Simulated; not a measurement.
# NbRh: a tetragonal deformation path

Aim: for NbRh, look for other minima along a tetragonal path.

Program: an electronic-structure code. Level of theory: DFT PBEsol, scalar-relativistic, plane waves, PAW. These are calculated values, not measurements.

## 1. The structure to begin with

It takes space group P4/mmm (No. 123, tetragonal). Conventional cell: a = 2.842 Å, b = 2.842 Å, c = 3.809 Å, α = 90.00°, β = 90.00°, γ = 90.00°. Nb (site symmetry 4/mmm) is surrounded by 8 Rh at 2.77 Å and 4 Nb at 2.84 Å. Around Rh (site symmetry 4/mmm) lie 8 Nb at 2.77 Å and 4 Rh at 2.84 Å.

Coordinates:

```cif
data_structure
_symmetry_space_group_name_H-M 'P 1'
_symmetry_Int_Tables_number 1
_cell_length_a 2.8420
_cell_length_b 2.8420
_cell_length_c 3.8090
_cell_angle_alpha 90.000
_cell_angle_beta 90.000
_cell_angle_gamma 90.000
_cell_volume 30.77
loop_
_atom_site_label
_atom_site_type_symbol
_atom_site_fract_x
_atom_site_fract_y
_atom_site_fract_z
_atom_site_occupancy
Nb1 Nb 0.00000 0.00000 0.00000 1
Rh1 Rh 0.50000 0.50000 0.50000 1
```

The cell is taken as given, not relaxed at this level.

## 2. The reference cell

Reference values: F = -10835.0600 eV; pressure -0.78 GPa; largest force 0.000 eV/Å; gap on the mesh none (metal). It was computed beforehand with the settings of the runs below.

## 3. Setting up a tetragonal deformation path

At fixed volume and fractional coordinates, lengths along (0.000, 0.000, 1.000) are scaled against those across it; ρ is that ratio over its starting value.

## 4. At ρ = 0.850

File input.yaml:

```yaml
crystal:
  lattice:
    - [3.0002061596, 0.0, 0.0]
    - [0.0, 3.0002061596, 0.0]
    - [0.0, 0.0, 3.4178808841]
  atoms:
    - { symbol: Nb, position: [0.0, 0.0, 0.0] }
    - { symbol: Rh, position: [0.5, 0.5, 0.5] }
basis:
  ecutwfc: 420
kpoints:
  mp_grid: { grid: [18, 18, 14] }
hamiltonian:
  xc: pbesol
scf:
  occupations: { method: gaussian, width: 0.15 }
output:
  forces: true
  stress: true
  eigenvalues: true
  write_density: true
  write_potential: true
  elf: true
  volumetric_format: npy
```

Run with:

```console
dft run input.yaml --threads 1 --pin off --max-ram 2560MiB --backend cpu --events-out ev --progress --plain --runs-dir out
```

Log, cut to the lines that bear on the results:

```text
Warning: RAYON_NUM_THREADS=1 ignored (pool sized by the plan → 1); use --threads N
[...]
Pseudopotentials: kind: paw
Pseudopotential: Nb, paw, valence charge 13, recommended cutoff 420 eV (normal), Nb.paw
Pseudopotential: Rh, paw, valence charge 17, recommended cutoff 420 eV (normal), Rh.paw
Functional definition: PBEsol
[...]
Crystal: 2 atoms, lattice volume = 30.765 Å³
Basis set: ecut = 420 eV, 595 PW (Γ), exchange–correlation on 48×48×48 points (8 copies of the dense FFT grid, shifted against one another)
Bands: 19, of which v1, the nominal top of the filled ones, is band 15 counted from 1 (14 counted from 0)
Symmetry: 16 space group operations
Space group: P4/mmm (ITA 123), of the structure as read, at distance tolerance 3.1e-5 Å
k-points: 440 of 4536
[...]
SCF iter   1: F=—  HF=-10834.766047 eV  |F-HF|=—  |Δ(HF+E_count)|=         —  Δρ=1.16e-2  dr2=4.33e-2  ethr=1.77e-3  ⟨swp⟩=4.3  Hψ=33262  notcnv=0
[...]
SCF iter   6: F=-10834.760384 eV  HF=-10834.760384 eV  |F-HF|=2.67e-9  |Δ(HF+E_count)|=   4.92e-8  Δρ=6.39e-6  dr2=3.80e-9  ethr=3.33e-10  ⟨swp⟩=7.5  Hψ=47836  notcnv=0
[...]
SCF converged after 6 iterations
Free energy (F): -10834.760384 eV
[...]
E sigma→0 (E₀):  -10834.746630 eV
Entropy (-TS):   -0.027508 eV (-13.754 meV/atom)
Fermi energy:    20.957112 eV
[...]
--- Forces (eV/Å), atoms counted from 1 ---
  atom   1  Nb    -0.00000000     0.00000000     0.00000000
  atom   2  Rh     0.00000000    -0.00000000     0.00000000
[...]
--- Stress (GPa, compression-positive) ---
       -3.795825       0.000000       0.000000
        0.000000      -3.795825       0.000000
        0.000000       0.000000      17.091051
  P = ⅓ Tr σ = 3.1665 GPa (31.665 kbar)
--- Band table (eV; the first three rows and the last of 440) ---
  k-point 0: bands = ["-57.8226", "-34.1702", "-25.7698", "-25.6936", "-25.6936", "-10.2207", "-9.9439", "-9.9439", "13.3940", "15.0305", "15.2908", "18.0948", "18.0948", "18.9866", "20.8171", "22.1640", "24.6063", "24.6234", "24.6234"]
[...]
```

Run time: 11 s. Hardware: 1 thread of Intel Xeon Platinum 8488C (Sapphire Rapids), shared host; peak memory 0.54 GiB.

Density in a lattice plane of the grid's cell (edges 3.00 and 3.42 Å, at 0.000 of the third edge), which holds Nb.

Ten even steps from ' ' (0.18 e/Å³) to '@' (5.09 e/Å³):
```
@@@@@@@@##==::..              ..::==##@@@@@@
@@@@@@##++--..                  ..--++##@@@@
%%##**++--::..                  ..::--++**##
====--::....                      ....::--==
::::....                              ....::
                                            
                                            
                                            
                                            
                                            
                                            
                                            
                                            
                                            
::::....                              ....::
====--::....                      ....::--==
%%##**++--::..                  ..::--++**##
@@@@@@##++--..                  ..--++##@@@@
@@@@@@@@##==::..              ..::==##@@@@@@
%%@@@@@@##++::..              ..::++##@@@@@@
```
Columns run along the first of these edges and rows up along the second, over one cell in 22 and 20 even steps from the bottom left corner. Atoms in the plane (fractional): Nb at (0.00, 0.00).

ELF in the same plane.

Ten even steps from '0' (0.06) to '9' (0.77):
```
2469996422232224699964
7899985322333223589998
9999864222343222468999
8887542223444322245788
5544221223444322122445
2221112234444432211122
0111122334444433221111
1112233344444443332211
2233344443333344443332
3333444433333334444333
2233344443333344443332
1112233344444443332211
0111122334444433221111
2221112234444432211122
5544221223444322122445
8887542223444322245788
9999864222343222468999
7899985322333223589998
2469996422232224699964
0258997422232224799852
```
Columns run along the first of these edges and rows up along the second, over one cell in 22 and 20 even steps from the bottom left corner. Atoms in the plane (fractional): Nb at (0.00, 0.00).

Both are smooth fields of the valence electrons: close to the nuclei they are not physical.

## 5. At ρ = 1.200

File input.yaml:

```yaml
crystal:
  lattice:
    - [2.6744243941, 0.0, 0.0]
    - [0.0, 2.6744243941, 0.0]
    - [0.0, 0.0, 4.3012874808]
  atoms:
    - { symbol: Nb, position: [0.0, 0.0, 0.0] }
    - { symbol: Rh, position: [0.5, 0.5, 0.5] }
basis:
  ecutwfc: 420
kpoints:
  mp_grid: { grid: [18, 18, 14] }
hamiltonian:
  xc: pbesol
scf:
  occupations: { method: gaussian, width: 0.15 }
output:
  forces: true
  stress: true
  eigenvalues: true
```

Run with:

```console
dft run input.yaml --threads 1 --pin off --max-ram 2560MiB --backend cpu --events-out ev --progress --plain --runs-dir out
```

Log, cut to the lines that bear on the results:

```text
[...]
SCF converged after 6 iterations
Free energy (F): -10834.701267 eV
[...]
E sigma→0 (E₀):  -10834.687846 eV
Entropy (-TS):   -0.026842 eV (-13.421 meV/atom)
Fermi energy:    20.348794 eV
[...]
--- Forces (eV/Å), atoms counted from 1 ---
  atom   1  Nb    -0.00000000     0.00000000     0.00000000
  atom   2  Rh     0.00000000    -0.00000000    -0.00000000
[...]
--- Stress (GPa, compression-positive) ---
        9.940905      -0.000000       0.000000
       -0.000000       9.940905       0.000000
        0.000000       0.000000     -19.979881
  P = ⅓ Tr σ = -0.0327 GPa (-0.327 kbar)
--- Band table (eV; the first three rows and the last of 440) ---
  k-point 0: bands = ["-57.8601", "-34.3089", "-25.8211", "-25.5390", "-25.5390", "-10.4102", "-9.5375", "-9.5375", "13.3926", "15.1426", "15.6089", "18.2695", "18.9358", "18.9358", "20.2293", "20.6650", "22.6926", "24.7441", "24.7441"]
[...]
```

Run time: 7.8 s. Hardware: 1 thread of Intel Xeon Platinum 8488C (Sapphire Rapids), shared host; peak memory 0.54 GiB.

## 6. Point ρ = 0.920

input.yaml, as its differences from that of step 5:

```diff
@@ -2,5 +2,5 @@
   lattice:
-    - [2.6744243941, 0.0, 0.0]
-    - [0.0, 2.6744243941, 0.0]
-    - [0.0, 0.0, 4.3012874808]
+    - [2.9220981399, 0.0, 0.0]
+    - [0.0, 2.9220981399, 0.0]
+    - [0.0, 0.0, 3.6030436558]
   atoms:
```

Run with:

```console
dft run input.yaml --threads 1 --pin off --max-ram 2560MiB --backend cpu --events-out ev --progress --plain --runs-dir out
```

Log, cut to the lines that bear on the results:

```text
Warning: RAYON_NUM_THREADS=1 ignored (pool sized by the plan → 1); use --threads N
[...]
Pseudopotentials: kind: paw
Pseudopotential: Nb, paw, valence charge 13, recommended cutoff 420 eV (normal), Nb.paw
Pseudopotential: Rh, paw, valence charge 17, recommended cutoff 420 eV (normal), Rh.paw
Functional definition: PBEsol
[...]
Crystal: 2 atoms, lattice volume = 30.765 Å³
Basis set: ecut = 420 eV, 593 PW (Γ), exchange–correlation on 40×40×50 points (8 copies of the dense FFT grid, shifted against one another)
Bands: 19, of which v1, the nominal top of the filled ones, is band 15 counted from 1 (14 counted from 0)
Symmetry: 16 space group operations
Space group: P4/mmm (ITA 123), of the structure as read, at distance tolerance 3.1e-5 Å
k-points: 440 of 4536
[...]
SCF iter   1: F=—  HF=-10834.958287 eV  |F-HF|=—  |Δ(HF+E_count)|=         —  Δρ=7.95e-3  dr2=1.54e-2  ethr=1.77e-3  ⟨swp⟩=4.3  Hψ=33195  notcnv=0
[...]
SCF converged after 6 iterations
Free energy (F): -10834.956197 eV
[...]
E sigma→0 (E₀):  -10834.945584 eV
Entropy (-TS):   -0.021226 eV (-10.613 meV/atom)
Fermi energy:    20.758234 eV
[...]
--- Forces (eV/Å), atoms counted from 1 ---
  atom   1  Nb     0.00000000     0.00000000     0.00000000
  atom   2  Rh     0.00000000    -0.00000000     0.00000000
[...]
--- Stress (GPa, compression-positive) ---
       -4.471273       0.000000       0.000000
        0.000000      -4.471273       0.000000
        0.000000       0.000000      11.689459
  P = ⅓ Tr σ = 0.9156 GPa (9.156 kbar)
--- Band table (eV; the first three rows and the last of 440) ---
  k-point 0: bands = ["-57.8887", "-34.1787", "-25.8427", "-25.7251", "-25.7251", "-10.2733", "-9.8626", "-9.8626", "13.3914", "14.9878", "15.3710", "18.0979", "18.0979", "19.3769", "20.2200", "22.0899", "24.6732", "24.6732", "24.7314"]
[...]
```

It took 10 s on 1 thread of Intel Xeon Platinum 8488C (Sapphire Rapids), shared host; peak memory 0.56 GiB.

## 7. ρ = 1.100

input.yaml, as its differences from that of step 6:

```diff
@@ -2,5 +2,5 @@
   lattice:
-    - [2.9220981399, 0.0, 0.0]
-    - [0.0, 2.9220981399, 0.0]
-    - [0.0, 0.0, 3.6030436558]
+    - [2.7531286881, 0.0, 0.0]
+    - [0.0, 2.7531286881, 0.0]
+    - [0.0, 0.0, 4.0588789198]
   atoms:
```

Run with:

```console
dft run input.yaml --threads 1 --pin off --max-ram 2560MiB --backend cpu --events-out ev --progress --plain --runs-dir out
```

Log, cut to the lines that bear on the results:

```text
Warning: RAYON_NUM_THREADS=1 ignored (pool sized by the plan → 1); use --threads N
[...]
Pseudopotentials: kind: paw
Pseudopotential: Nb, paw, valence charge 13, recommended cutoff 420 eV (normal), Nb.paw
Pseudopotential: Rh, paw, valence charge 17, recommended cutoff 420 eV (normal), Rh.paw
Functional definition: PBEsol
[...]
Crystal: 2 atoms, lattice volume = 30.765 Å³
Basis set: ecut = 420 eV, 617 PW (Γ), exchange–correlation on 40×40×60 points (8 copies of the dense FFT grid, shifted against one another)
Bands: 19, of which v1, the nominal top of the filled ones, is band 15 counted from 1 (14 counted from 0)
Symmetry: 16 space group operations
Space group: P4/mmm (ITA 123), of the structure as read, at distance tolerance 3.1e-5 Å
k-points: 440 of 4536
[...]
SCF iter   1: F=—  HF=-10834.967233 eV  |F-HF|=—  |Δ(HF+E_count)|=         —  Δρ=5.28e-3  dr2=5.22e-3  ethr=1.77e-3  ⟨swp⟩=4.3  Hψ=32985  notcnv=0
[...]
SCF iter   6: F=-10834.966701 eV  HF=-10834.966701 eV  |F-HF|=4.51e-10  |Δ(HF+E_count)|=   9.81e-9  Δρ=3.98e-6  dr2=1.50e-9  ethr=2.86e-10  ⟨swp⟩=2.6  Hψ=28991  notcnv=0
[...]
SCF converged after 6 iterations
Free energy (F): -10834.966701 eV
[...]
E sigma→0 (E₀):  -10834.956024 eV
Entropy (-TS):   -0.021354 eV (-10.677 meV/atom)
Fermi energy:    20.375597 eV
[...]
--- Forces (eV/Å), atoms counted from 1 ---
  atom   1  Nb    -0.00000000     0.00000000     0.00000000
  atom   2  Rh     0.00000000    -0.00000000     0.00000000
[...]
--- Stress (GPa, compression-positive) ---
        4.487736       0.000000       0.000000
        0.000000       4.487736       0.000000
        0.000000       0.000000     -12.602856
  P = ⅓ Tr σ = -1.2091 GPa (-12.091 kbar)
--- Band table (eV; the first three rows and the last of 440) ---
  k-point 0: bands = ["-57.8453", "-34.2860", "-25.8561", "-25.5623", "-25.5623", "-10.3938", "-9.6991", "-9.6991", "13.3954", "15.0551", "15.5995", "18.5689", "18.5689", "18.8770", "20.3297", "21.0191", "23.7146", "24.7165", "24.7165"]
[...]
```

Wall time 8 s (1 thread of Intel Xeon Platinum 8488C (Sapphire Rapids), shared host); peak memory 0.55 GiB.

## 8. Point ρ = 0.960

input.yaml, as its differences from that of step 7:

```diff
@@ -2,5 +2,5 @@
   lattice:
-    - [2.7531286881, 0.0, 0.0]
-    - [0.0, 2.7531286881, 0.0]
-    - [0.0, 0.0, 4.0588789198]
+    - [2.8809363452, 0.0, 0.0]
+    - [0.0, 2.8809363452, 0.0]
+    - [0.0, 0.0, 3.7067371842]
   atoms:
```

Run with:

```console
dft run input.yaml --threads 1 --pin off --max-ram 2560MiB --backend cpu --events-out ev --progress --plain --runs-dir out
```

Log, cut to the lines that bear on the results:

```text
Warning: RAYON_NUM_THREADS=1 ignored (pool sized by the plan → 1); use --threads N
[...]
Pseudopotentials: kind: paw
Pseudopotential: Nb, paw, valence charge 13, recommended cutoff 420 eV (normal), Nb.paw
Pseudopotential: Rh, paw, valence charge 17, recommended cutoff 420 eV (normal), Rh.paw
Functional definition: PBEsol
[...]
Crystal: 2 atoms, lattice volume = 30.765 Å³
Basis set: ecut = 420 eV, 609 PW (Γ), exchange–correlation on 40×40×50 points (8 copies of the dense FFT grid, shifted against one another)
Bands: 19, of which v1, the nominal top of the filled ones, is band 15 counted from 1 (14 counted from 0)
Symmetry: 16 space group operations
Space group: P4/mmm (ITA 123), of the structure as read, at distance tolerance 3.1e-5 Å
k-points: 440 of 4536
[...]
SCF iter   1: F=—  HF=-10835.028652 eV  |F-HF|=—  |Δ(HF+E_count)|=         —  Δρ=5.90e-3  dr2=6.60e-3  ethr=1.77e-3  ⟨swp⟩=4.3  Hψ=33182  notcnv=0
[...]
SCF iter   6: F=-10835.027938 eV  HF=-10835.027938 eV  |F-HF|=8.73e-11  |Δ(HF+E_count)|=   1.06e-8  Δρ=4.31e-6  dr2=1.72e-9  ethr=3.31e-10  ⟨swp⟩=2.6  Hψ=30556  notcnv=0
[...]
SCF converged after 6 iterations
Free energy (F): -10835.027938 eV
[...]
E sigma→0 (E₀):  -10835.018547 eV
Entropy (-TS):   -0.018782 eV (-9.391 meV/atom)
Fermi energy:    20.641643 eV
[...]
--- Forces (eV/Å), atoms counted from 1 ---
  atom   1  Nb    -0.00000000    -0.00000000     0.00000000
  atom   2  Rh    -0.00000000    -0.00000000     0.00000000
[...]
--- Stress (GPa, compression-positive) ---
       -3.269049       0.000000       0.000000
        0.000000      -3.269049       0.000000
        0.000000       0.000000       6.490775
  P = ⅓ Tr σ = -0.0158 GPa (-0.158 kbar)
--- Band table (eV; the first three rows and the last of 440) ---
  k-point 0: bands = ["-57.8911", "-34.2035", "-25.8602", "-25.7012", "-25.7012", "-10.3070", "-9.8334", "-9.8334", "13.3922", "14.9841", "15.4294", "18.1593", "18.1593", "19.6067", "19.8943", "21.9366", "24.6903", "24.6903", "24.8214"]
[...]
```

It took 9.3 s on 1 thread of Intel Xeon Platinum 8488C (Sapphire Rapids), shared host; peak memory 0.54 GiB.

## 9. ρ = 1.050

input.yaml, as its differences from that of step 8:

```diff
@@ -2,5 +2,5 @@
   lattice:
-    - [2.8809363452, 0.0, 0.0]
-    - [0.0, 2.8809363452, 0.0]
-    - [0.0, 0.0, 3.7067371842]
+    - [2.7961532732, 0.0, 0.0]
+    - [0.0, 2.7961532732, 0.0]
+    - [0.0, 0.0, 3.9349314597]
   atoms:
```

Run with:

```console
dft run input.yaml --threads 1 --pin off --max-ram 2560MiB --backend cpu --events-out ev --progress --plain --runs-dir out
```

Log, cut to the lines that bear on the results:

```text
[...]
SCF converged after 6 iterations
Free energy (F): -10835.042743 eV
[...]
E sigma→0 (E₀):  -10835.033951 eV
Entropy (-TS):   -0.017582 eV (-8.791 meV/atom)
Fermi energy:    20.441557 eV
[...]
--- Forces (eV/Å), atoms counted from 1 ---
  atom   1  Nb    -0.00000000     0.00000000     0.00000000
  atom   2  Rh    -0.00000000    -0.00000000     0.00000000
[...]
--- Stress (GPa, compression-positive) ---
        1.459485       0.000000       0.000000
        0.000000       1.459485       0.000000
        0.000000       0.000000      -6.672442
  P = ⅓ Tr σ = -1.2512 GPa (-12.512 kbar)
--- Band table (eV; the first three rows and the last of 440) ---
  k-point 0: bands = ["-57.8569", "-34.2608", "-25.8649", "-25.6032", "-25.6032", "-10.3690", "-9.7573", "-9.7573", "13.3949", "15.0192", "15.5552", "18.4001", "18.4001", "19.2189", "20.1009", "21.3932", "24.3114", "24.7109", "24.7109"]
[...]
```

Wall time 8.1 s (1 thread of Intel Xeon Platinum 8488C (Sapphire Rapids), shared host); peak memory 0.55 GiB.

## 10. ρ = 0.800

input.yaml, as its differences from that of step 9:

```diff
@@ -2,5 +2,5 @@
   lattice:
-    - [2.7961532732, 0.0, 0.0]
-    - [0.0, 2.7961532732, 0.0]
-    - [0.0, 0.0, 3.9349314597]
+    - [3.0614516945, 0.0, 0.0]
+    - [0.0, 3.0614516945, 0.0]
+    - [0.0, 0.0, 3.2824966937]
   atoms:
```

Run with:

```console
dft run input.yaml --threads 1 --pin off --max-ram 2560MiB --backend cpu --events-out ev --progress --plain --runs-dir out
```

Log, cut to the lines that bear on the results:

```text
[...]
SCF converged after 6 iterations
Free energy (F): -10834.616158 eV
[...]
E sigma→0 (E₀):  -10834.597704 eV
Entropy (-TS):   -0.036908 eV (-18.454 meV/atom)
Fermi energy:    21.063523 eV
[...]
--- Forces (eV/Å), atoms counted from 1 ---
  atom   1  Nb    -0.00000000    -0.00000000     0.00000000
  atom   2  Rh     0.00000000     0.00000000     0.00000000
[...]
--- Stress (GPa, compression-positive) ---
       -0.053301       0.000000       0.000000
        0.000000      -0.053301       0.000000
        0.000000       0.000000      14.388099
  P = ⅓ Tr σ = 4.7605 GPa (47.605 kbar)
--- Band table (eV; the first three rows and the last of 440) ---
  k-point 0: bands = ["-57.7449", "-34.1893", "-25.6800", "-25.6401", "-25.6401", "-10.1796", "-10.0236", "-10.0236", "13.3978", "15.0937", "15.2383", "18.1830", "18.1830", "18.6989", "21.2497", "22.0380", "24.5528", "24.5797", "24.5797"]
[...]
```

Wall time 7.6 s (1 thread of Intel Xeon Platinum 8488C (Sapphire Rapids), shared host); peak memory 0.55 GiB.

## 11. Point ρ = 1.300

input.yaml, as its differences from that of step 10:

```diff
@@ -2,5 +2,5 @@
   lattice:
-    - [3.0614516945, 0.0, 0.0]
-    - [0.0, 3.0614516945, 0.0]
-    - [0.0, 0.0, 3.2824966937]
+    - [2.6040118495, 0.0, 0.0]
+    - [0.0, 2.6040118495, 0.0]
+    - [0.0, 0.0, 4.5370462616]
   atoms:
@@ -20 +20,5 @@
   eigenvalues: true
+  write_density: true
+  write_potential: true
+  elf: true
+  volumetric_format: npy
```

Run with:

```console
dft run input.yaml --threads 1 --pin off --max-ram 2560MiB --backend cpu --events-out ev --progress --plain --runs-dir out
```

Log, cut to the lines that bear on the results:

```text
[...]
SCF converged after 6 iterations
Free energy (F): -10834.327433 eV
[...]
E sigma→0 (E₀):  -10834.314364 eV
Entropy (-TS):   -0.026138 eV (-13.069 meV/atom)
Fermi energy:    20.373723 eV
[...]
--- Forces (eV/Å), atoms counted from 1 ---
  atom   1  Nb    -0.00000000     0.00000000     0.00000000
  atom   2  Rh     0.00000000    -0.00000000    -0.00000000
[...]
--- Stress (GPa, compression-positive) ---
       17.391076      -0.000000       0.000000
       -0.000000      17.391076       0.000000
        0.000000       0.000000     -26.539893
  P = ⅓ Tr σ = 2.7474 GPa (27.474 kbar)
--- Band table (eV; the first three rows and the last of 440) ---
  k-point 0: bands = ["-57.8707", "-34.3487", "-25.7776", "-25.5065", "-25.5065", "-10.4352", "-9.3666", "-9.3666", "13.3928", "15.2245", "15.5411", "17.7469", "19.3184", "19.3184", "19.4570", "20.9611", "21.8522", "24.7930", "24.7930"]
[...]
```

Run time: 11 s. Hardware: 1 thread of Intel Xeon Platinum 8488C (Sapphire Rapids), shared host; peak memory 0.53 GiB.

Density in a lattice plane of the grid's cell (edges 2.60 and 4.54 Å, at 0.000 of the third edge), which holds Nb.

Ten even steps from ' ' (0.17 e/Å³) to '@' (5.16 e/Å³):
```
@@@@@@**--..      ..--**@@@@
@@%%**==::          ::==**%%
++==--..              ..--==
......                  ....
                            
                            
                            
                            
                            
                            
                            
                            
                            
                            
                            
......                  ....
++==--..              ..--==
@@%%**==::          ::==**%%
@@@@@@**--..      ..--**@@@@
%%@@@@##==..      ..==##@@@@
```
Columns run along the first of these edges and rows up along the second, over one cell in 14 and 20 even steps from the bottom left corner. Atoms in the plane (fractional): Nb at (0.00, 0.00).

ELF in the same plane.

Values, 12 rows by 6 columns:
```
0.66 0.76 0.42 0.29 0.42 0.76
0.68 0.47 0.21 0.31 0.21 0.47
0.15 0.15 0.26 0.36 0.26 0.15
0.18 0.24 0.31 0.32 0.31 0.24
0.23 0.25 0.28 0.28 0.28 0.25
0.22 0.24 0.27 0.28 0.27 0.24
0.23 0.25 0.28 0.28 0.28 0.25
0.18 0.24 0.31 0.32 0.31 0.24
0.15 0.15 0.26 0.36 0.26 0.15
0.68 0.47 0.21 0.31 0.21 0.47
0.66 0.76 0.42 0.29 0.42 0.76
0.06 0.68 0.56 0.30 0.56 0.68
```
Columns run along the first of these edges and rows up along the second, over one cell in 6 and 12 even steps from the bottom left corner. Atoms in the plane (fractional): Nb at (0.00, 0.00).

Both are smooth fields of the valence electrons: close to the nuclei they are not physical.

Maxima of ELF outside the ion cores: 0.46 between the atoms, 1.9 Å from Rh.

## 12. All points together

All points in order; energies are free energies above the reference cell:

```csv
ρ,ΔE (meV/atom),pressure (GPa),space group
0.800,221.9,4.8,P4/mmm
0.850,149.8,3.2,P4/mmm
0.920,51.9,0.9,P4/mmm
0.960,16.1,0.0,P4/mmm
1.000,0.0,-0.8,P4/mmm
1.050,8.7,-1.3,P4/mmm
1.100,46.7,-1.2,P4/mmm
1.200,179.4,0.0,P4/mmm
1.300,366.3,2.7,P4/mmm
```

## 13. What came out

| quantity | value |
| --- | --- |
| highest point | 366.3 meV/atom at ρ = 1.300 |

The undisturbed cell stays the lowest of the sampled points. No sampled point inside the path is a dip, apart from those named.
